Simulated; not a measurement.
# SnBr₂Cl₂: single points with varied inputs

Aim: run SnBr₂Cl₂ under a spread of inputs, and see what each costs and gives.

Program: an electronic-structure code, Gaussian basis. Level of theory: the settings change from run to run. These are calculated values, not measurements.

### 1 The molecule

The structure was relaxed beforehand with PBE0-D4 in a triple-zeta def2 set. Sn takes a core potential in def2 sets; no spin-orbit term is included.

SMILES `[Cl][Sn]([Cl])([Br])[Br]`, 5 atoms, charge 0, spin multiplicity 1.

Atoms are counted from 1 here; the program's logs count them from 0.

Bond lengths: Cl1–Sn2 2.294 Å, Sn2–Cl3 2.294 Å, Sn2–Br4 2.439 Å, Sn2–Br5 2.439 Å. Angles: Cl1–Sn2–Cl3 108.3°, Cl1–Sn2–Br4 109.5°, Cl1–Sn2–Br5 109.5°, Cl3–Sn2–Br4 109.5°, Cl3–Sn2–Br5 109.5°, Br4–Sn2–Br5 110.7°.

### 2 wB97X-V/def2-SVPD

This run has high accuracy, the search for lower states set to light.

Contents of in.yaml:

```yaml
crystal:
  periodic: [false, false, false]
  atoms:
    - {symbol: Cl, position_ang: [-0.760184, -0.220761, 2.153365]}
    - {symbol: Sn, position_ang: [0.017057, -0.023938, 0.003989]}
    - {symbol: Cl, position_ang: [1.916835, -1.294647, -0.193018]}
    - {symbol: Br, position_ang: [-1.673883, -0.844917, -1.549421]}
    - {symbol: Br, position_ang: [0.550175, 2.310663, -0.456215]}
basis:
  gaussian: {orbitals: def2-SVPD}
hamiltonian: {xc: {name: wB97X-V}}
accuracy: high
scf: {lower_state_search: light}
output: {forces: true}
```

Command:

```sh
> dft run in.yaml --threads 4 --pin off --events-out ev --progress --plain --max-ram 11315MiB
```

The log of the run:

```text
Functional definition: wB97X-V
  name "wB97X-V"
  cite "Mardirossian & Head-Gordon, Phys. Chem. Chem. Phys. 16, 9904 (2014) doi:10.1039/C3CP54374A"
  cite "Becke, J. Chem. Phys. 107, 8554 (1997) doi:10.1063/1.475007"
  cite "Vydrov & Van Voorhis, J. Chem. Phys. 133, 244103 (2010) doi:10.1063/1.3521275"
  parameter omega = 0.3/bohr
  parameter cx = 0.167
  parameter cx1 = 0.603
  parameter cx2 = 1.194
  parameter css0 = 0.556
  parameter css1 = -0.257
  parameter cos0 = 1.219
  parameter cos1 = -1.850
  parameter b = 6.0
  parameter c = 0.01
  exchange = spin_sum(e_x_unif_sr(omega)*poly(b97_u_x, 1 - cx, cx1, cx2)) + cx*exact_x_sr(omega) + exact_x_lr(omega)
  correlation = spin_sum(e_c_pw_same_spin*poly(b97_u_same, css0, css1))
      + integral(e_c_pw_opposite_spin*poly(b97_u_opposite, cos0, cos1)) + vv10(b, c)
3182 factors; integrals over basis functions are off by at most 4.6e-9 eV
714 factors; integrals over basis functions are off by at most 1.8e-9 eV
mean field evaluation 1: about -170930.7504 eV, gradient 2.6e1 eV
mean field evaluation 2: about -170931.4015 eV, gradient 2.4e1 eV
mean field evaluation 4: about -170932.8522 eV, gradient 6.3e-1 eV
mean field evaluation 8: about -170932.9251 eV, gradient 5.5e-2 eV
mean field evaluation 16: about -170932.9252 eV, gradient 1.6e-5 eV
mean field -170932.92515030 eV, -6281.6691367755 hartree, gradient 3.7e-8 eV, S^2 0.000000; 0 other end points of the search recorded, 0 dependent functions left out
the calculation of the forces begins
reference -170932.92515011 eV, -6281.6691367685 hartree; 63, 63 occupied and 105, 105 virtual orbitals, 3182 factors
Total energy: -170932.92515011 eV, -6281.6691367685 hartree
Atom 0 at    -0.760184    -0.220761     2.153365 Å, force    -0.152932    -0.036959     0.417813 eV/Å
Atom 1 at     0.017057    -0.023938     0.003989 Å, force    -0.152004     0.198703    -0.264337 eV/Å
Atom 2 at     1.916835    -1.294647    -0.193018 Å, force     0.369844    -0.246648    -0.040476 eV/Å
Atom 3 at    -1.673883    -0.844917    -1.549421 Å, force    -0.095080    -0.046412    -0.087283 eV/Å
Atom 4 at     0.550175     2.310663    -0.456215 Å, force     0.030172     0.131316    -0.025717 eV/Å
Dipole moment:    -0.056504     0.073878    -0.098301 e Å
```

It took 17 s on 4 threads of AMD EPYC 9R45, shared host; peak memory 1.6 GiB.

Largest force 0.446 eV/Å, dipole 0.65 D.

### 3 PBE0-DH/ANO-RCC-VTZP

in.yaml: that of step 2 with these lines changed.

```diff
@@ -9,6 +9,3 @@
 basis:
-  gaussian: {orbitals: def2-SVPD}
-hamiltonian: {xc: {name: wB97X-V}}
-accuracy: high
-scf: {lower_state_search: light}
-output: {forces: true}
+  gaussian: {orbitals: ANO-RCC-VTZP}
+hamiltonian: {xc: {name: PBE0-DH}}
```

The command is unchanged.

The log of the run:

```text
Functional definition: PBE0-DH
  name "PBE0-DH"
  cite "Brémond & Adamo, J. Chem. Phys. 135, 024106 (2011) doi:10.1063/1.3604569"
  cite "Perdew, Burke & Ernzerhof, Phys. Rev. Lett. 77, 3865 (1996) doi:10.1103/PhysRevLett.77.3865"
  parameter a = 1/2
  parameter c = 1/8
  exchange = (1 - a)*pbe_x + a*exact_x
  correlation = (1 - c)*pbe_c + c*(mp2_os + mp2_ss)
1602 factors; integrals over basis functions are off by at most 9.9e-4 eV
mean field evaluation 1: about -334989.0102 eV, gradient 2.1e1 eV
mean field evaluation 2: about -334989.1026 eV, gradient 2.1e1 eV
mean field evaluation 4: about -334990.2583 eV, gradient 2.1e0 eV
mean field evaluation 8: about -334990.2685 eV, gradient 1.8e-1 eV
mean field evaluation 16: about -334990.2686 eV, gradient 3.0e-5 eV
mean field -334990.26861390 eV, -12310.6653070012 hartree, gradient 6.1e-6 eV, S^2 0.000000; 0 other end points of the search recorded, 0 dependent functions left out
46 core orbitals not correlated: weight in the atoms' cores, before any rotation towards them, 1.000 or more for the frozen orbitals, at most 0.000 for the correlated occupied ones
reference -334990.26864999 eV, -12310.6653083278 hartree; 31, 31 occupied and 145, 145 virtual orbitals, 1602 factors
second order -43.20246046 eV of doubles, -0.00000000 eV of singles
Total energy: -334995.66895755 eV, -12310.8637659700 hartree
Relativity: scalar
```

Run time: 8 s. Hardware: 4 threads of AMD EPYC 9R45, shared host; peak memory 1 GiB.

### 4 r2SCAN0/x2c-TZVPPall

Set apart from the defaults: coordinates scaled by 1.12.

Contents of in.yaml:

```yaml
crystal:
  periodic: [false, false, false]
  atoms:
    - {symbol: Cl, position_ang: [-0.851406, -0.247253, 2.411769]}
    - {symbol: Sn, position_ang: [0.019103, -0.026810, 0.004468]}
    - {symbol: Cl, position_ang: [2.146855, -1.450005, -0.216180]}
    - {symbol: Br, position_ang: [-1.874749, -0.946307, -1.735351]}
    - {symbol: Br, position_ang: [0.616196, 2.587943, -0.510961]}
basis:
  gaussian: {orbitals: x2c-TZVPPall}
hamiltonian: {xc: {name: r2SCAN0}}
```

Launched as before.

The log of the run:

```text
Functional definition: r2SCAN0
  name "r2SCAN0"
  cite "Bursch, Neugebauer, Ehlert & Grimme, J. Chem. Phys. 156, 134105 (2022) doi:10.1063/5.0086040"
  cite "Furness, Kaplan, Ning, Perdew & Sun, J. Phys. Chem. Lett. 11, 8208 (2020) doi:10.1021/acs.jpclett.0c02405"
  cite "Furness, Kaplan, Ning, Perdew & Sun, J. Phys. Chem. Lett. 11, 9248 (2020) doi:10.1021/acs.jpclett.0c03077"
  parent r2scan
  parameter a = 0.25
  parameter k0 = 0.174
  parameter k1 = 0.065
  parameter a1 = 4.9479
  exchange = (1 - a)*r2scan_x(k0 = k0, k1 = k1, a1 = a1) + a*exact_x
  correlation = r2scan_c
1722 factors; integrals over basis functions are off by at most 1.2e-3 eV
mean field evaluation 1: about -335036.2251 eV, gradient 2.8e1 eV
mean field evaluation 2: about -335032.2384 eV, gradient 5.0e1 eV
mean field evaluation 4: about -335038.4547 eV, gradient 8.1e-1 eV
mean field evaluation 8: about -335038.5016 eV, gradient 7.8e-2 eV
mean field evaluation 16: about -335038.5016 eV, gradient 5.9e-5 eV
mean field -335038.50161721 eV, -12312.4378371795 hartree, gradient 5.9e-5 eV, S^2 0.000000; 0 other end points of the search recorded, 0 dependent functions left out
reference -335038.50162548 eV, -12312.4378374834 hartree; 77, 77 occupied and 163, 163 virtual orbitals, 1722 factors
Total energy: -335038.50162548 eV, -12312.4378374834 hartree
Relativity: scalar
```

Run time: 3.5 s. Hardware: 4 threads of AMD EPYC 9R45, shared host; peak memory 0.93 GiB.

### 5 wB97/def2-TZVPD

Set apart from the defaults: atoms shaken by 0.03 Å.

Contents of in.yaml:

```yaml
crystal:
  periodic: [false, false, false]
  atoms:
    - {symbol: Cl, position_ang: [-0.762769, -0.186521, 2.117907]}
    - {symbol: Sn, position_ang: [0.048853, 0.030538, 0.047628]}
    - {symbol: Cl, position_ang: [1.906764, -1.282799, -0.226859]}
    - {symbol: Br, position_ang: [-1.666892, -0.865786, -1.560428]}
    - {symbol: Br, position_ang: [0.515546, 2.304590, -0.459162]}
basis:
  gaussian: {orbitals: def2-TZVPD}
hamiltonian: {xc: {name: wB97}}
output: {forces: true}
```

Same command.

The log of the run:

```text
Functional definition: wB97
  name "wB97"
  cite "Chai & Head-Gordon, J. Chem. Phys. 128, 084106 (2008) doi:10.1063/1.2834918"
  cite "Becke, J. Chem. Phys. 107, 8554 (1997) doi:10.1063/1.475007"
  parameter omega = 0.4/bohr
  parameter cx1 = 1.13116
  parameter cx2 = -2.74915
  parameter cx3 = 12.0900
  parameter cx4 = -5.71642
  parameter css1 = -2.55352
  parameter css2 = 11.8926
  parameter css3 = -26.9452
  parameter css4 = 17.0927
  parameter cos1 = 3.99051
  parameter cos2 = -17.0066
  parameter cos3 = 1.07292
  parameter cos4 = 8.88211
  # The coefficients of nought are those of the uniform gas.
  exchange = spin_sum(e_x_unif_sr(omega)*poly(b97_u_x, 1, cx1, cx2, cx3, cx4)) + exact_x_lr(omega)
  correlation = spin_sum(e_c_pw_same_spin*poly(b97_u_same, 1, css1, css2, css3, css4))
      + integral(e_c_pw_opposite_spin*poly(b97_u_opposite, 1, cos1, cos2, cos3, cos4))
1804 factors; their error is unknown
546 factors; integrals over basis functions are off by at most 4.1e-5 eV
mean field evaluation 1: about -170982.5535 eV, gradient 2.7e1 eV
mean field evaluation 2: about -170983.1851 eV, gradient 2.6e1 eV
mean field evaluation 4: about -170984.5439 eV, gradient 8.0e-1 eV
mean field evaluation 8: about -170984.5242 eV, gradient 1.6e-1 eV
mean field evaluation 16: about -170984.5242 eV, gradient 8.8e-5 eV
mean field -170984.52421878 eV, -6283.5653675672 hartree, gradient 8.8e-5 eV, S^2 0.000000; 0 other end points of the search recorded, 0 dependent functions left out
the calculation of the forces begins
reference -170984.52419766 eV, -6283.5653667909 hartree; 63, 63 occupied and 199, 199 virtual orbitals, 1804 factors
Total energy: -170984.52419766 eV, -6283.5653667909 hartree
Atom 0 at    -0.762769    -0.186521     2.117907 Å, force    -0.220676    -0.071636     0.752680 eV/Å
Atom 1 at     0.048853     0.030538     0.047628 Å, force    -0.515324    -1.109287    -1.394504 eV/Å
Atom 2 at     1.906764    -1.282799    -0.226859 Å, force    -0.109428     0.155426     0.100998 eV/Å
Atom 3 at    -1.666892    -0.865786    -1.560428 Å, force     0.672594     0.386595     0.653002 eV/Å
Atom 4 at     0.515546     2.304590    -0.459162 Å, force     0.172834     0.638901    -0.112176 eV/Å
Dipole moment:     0.032472     0.183902     0.049778 e Å
```

Wall time 4.2 s (4 threads of AMD EPYC 9R45, shared host); peak memory 0.94 GiB.

Largest force 1.855 eV/Å, dipole 0.93 D.

### 6 PBE0-DH/def2-SVPD

Contents of in.yaml:

```yaml
crystal:
  periodic: [false, false, false]
  atoms:
    - {symbol: Cl, position_ang: [-0.760184, -0.220761, 2.153365]}
    - {symbol: Sn, position_ang: [0.017057, -0.023938, 0.003989]}
    - {symbol: Cl, position_ang: [1.916835, -1.294647, -0.193018]}
    - {symbol: Br, position_ang: [-1.673883, -0.844917, -1.549421]}
    - {symbol: Br, position_ang: [0.550175, 2.310663, -0.456215]}
basis:
  gaussian: {orbitals: def2-SVPD}
hamiltonian: {xc: {name: PBE0-DH}}
output: {forces: true}
```

Launched as before.

The log of the run:

```text
Functional definition: PBE0-DH
  name "PBE0-DH"
  cite "Brémond & Adamo, J. Chem. Phys. 135, 024106 (2011) doi:10.1063/1.3604569"
  cite "Perdew, Burke & Ernzerhof, Phys. Rev. Lett. 77, 3865 (1996) doi:10.1103/PhysRevLett.77.3865"
  parameter a = 1/2
  parameter c = 1/8
  exchange = (1 - a)*pbe_x + a*exact_x
  correlation = (1 - c)*pbe_c + c*(mp2_os + mp2_ss)
1702 factors; integrals over basis functions are off by at most 1.7e-4 eV
mean field evaluation 1: about -170911.8409 eV, gradient 2.3e1 eV
mean field evaluation 2: about -170911.9399 eV, gradient 2.3e1 eV
mean field evaluation 4: about -170913.4905 eV, gradient 1.5e0 eV
mean field evaluation 8: about -170913.4996 eV, gradient 4.8e-2 eV
mean field evaluation 16: about -170913.4996 eV, gradient 4.8e-6 eV
mean field -170913.49960894 eV, -6280.9552612978 hartree, gradient 4.9e-6 eV, S^2 0.000000; 0 other end points of the search recorded, 0 dependent functions left out
32 core orbitals not correlated: weight in the atoms' cores, before any rotation towards them, 1.000 or more for the frozen orbitals, at most 0.000 for the correlated occupied ones
reference -170913.49964001 eV, -6280.9552624395 hartree; 31, 31 occupied and 105, 105 virtual orbitals, 1702 factors
second order -28.78749742 eV of doubles, -0.00000000 eV of singles
the calculation of the forces begins
Total energy: -170917.09807719 eV, -6281.0875025667 hartree
Atom 0 at    -0.760184    -0.220761     2.153365 Å, force    -0.153487    -0.036650     0.418054 eV/Å
Atom 1 at     0.017057    -0.023938     0.003989 Å, force    -0.140950     0.184252    -0.245112 eV/Å
Atom 2 at     1.916835    -1.294647    -0.193018 Å, force     0.370212    -0.246711    -0.041044 eV/Å
Atom 3 at    -1.673883    -0.844917    -1.549421 Å, force    -0.110647    -0.053686    -0.101713 eV/Å
Atom 4 at     0.550175     2.310663    -0.456215 Å, force     0.034872     0.152796    -0.030185 eV/Å
Dipole moment:    -0.055468     0.072523    -0.096498 e Å
```

It took 4.7 s on 4 threads of AMD EPYC 9R45, shared host; peak memory 0.69 GiB.

Largest force 0.447 eV/Å, dipole 0.64 D.

(Continued in part 2 of 2.)
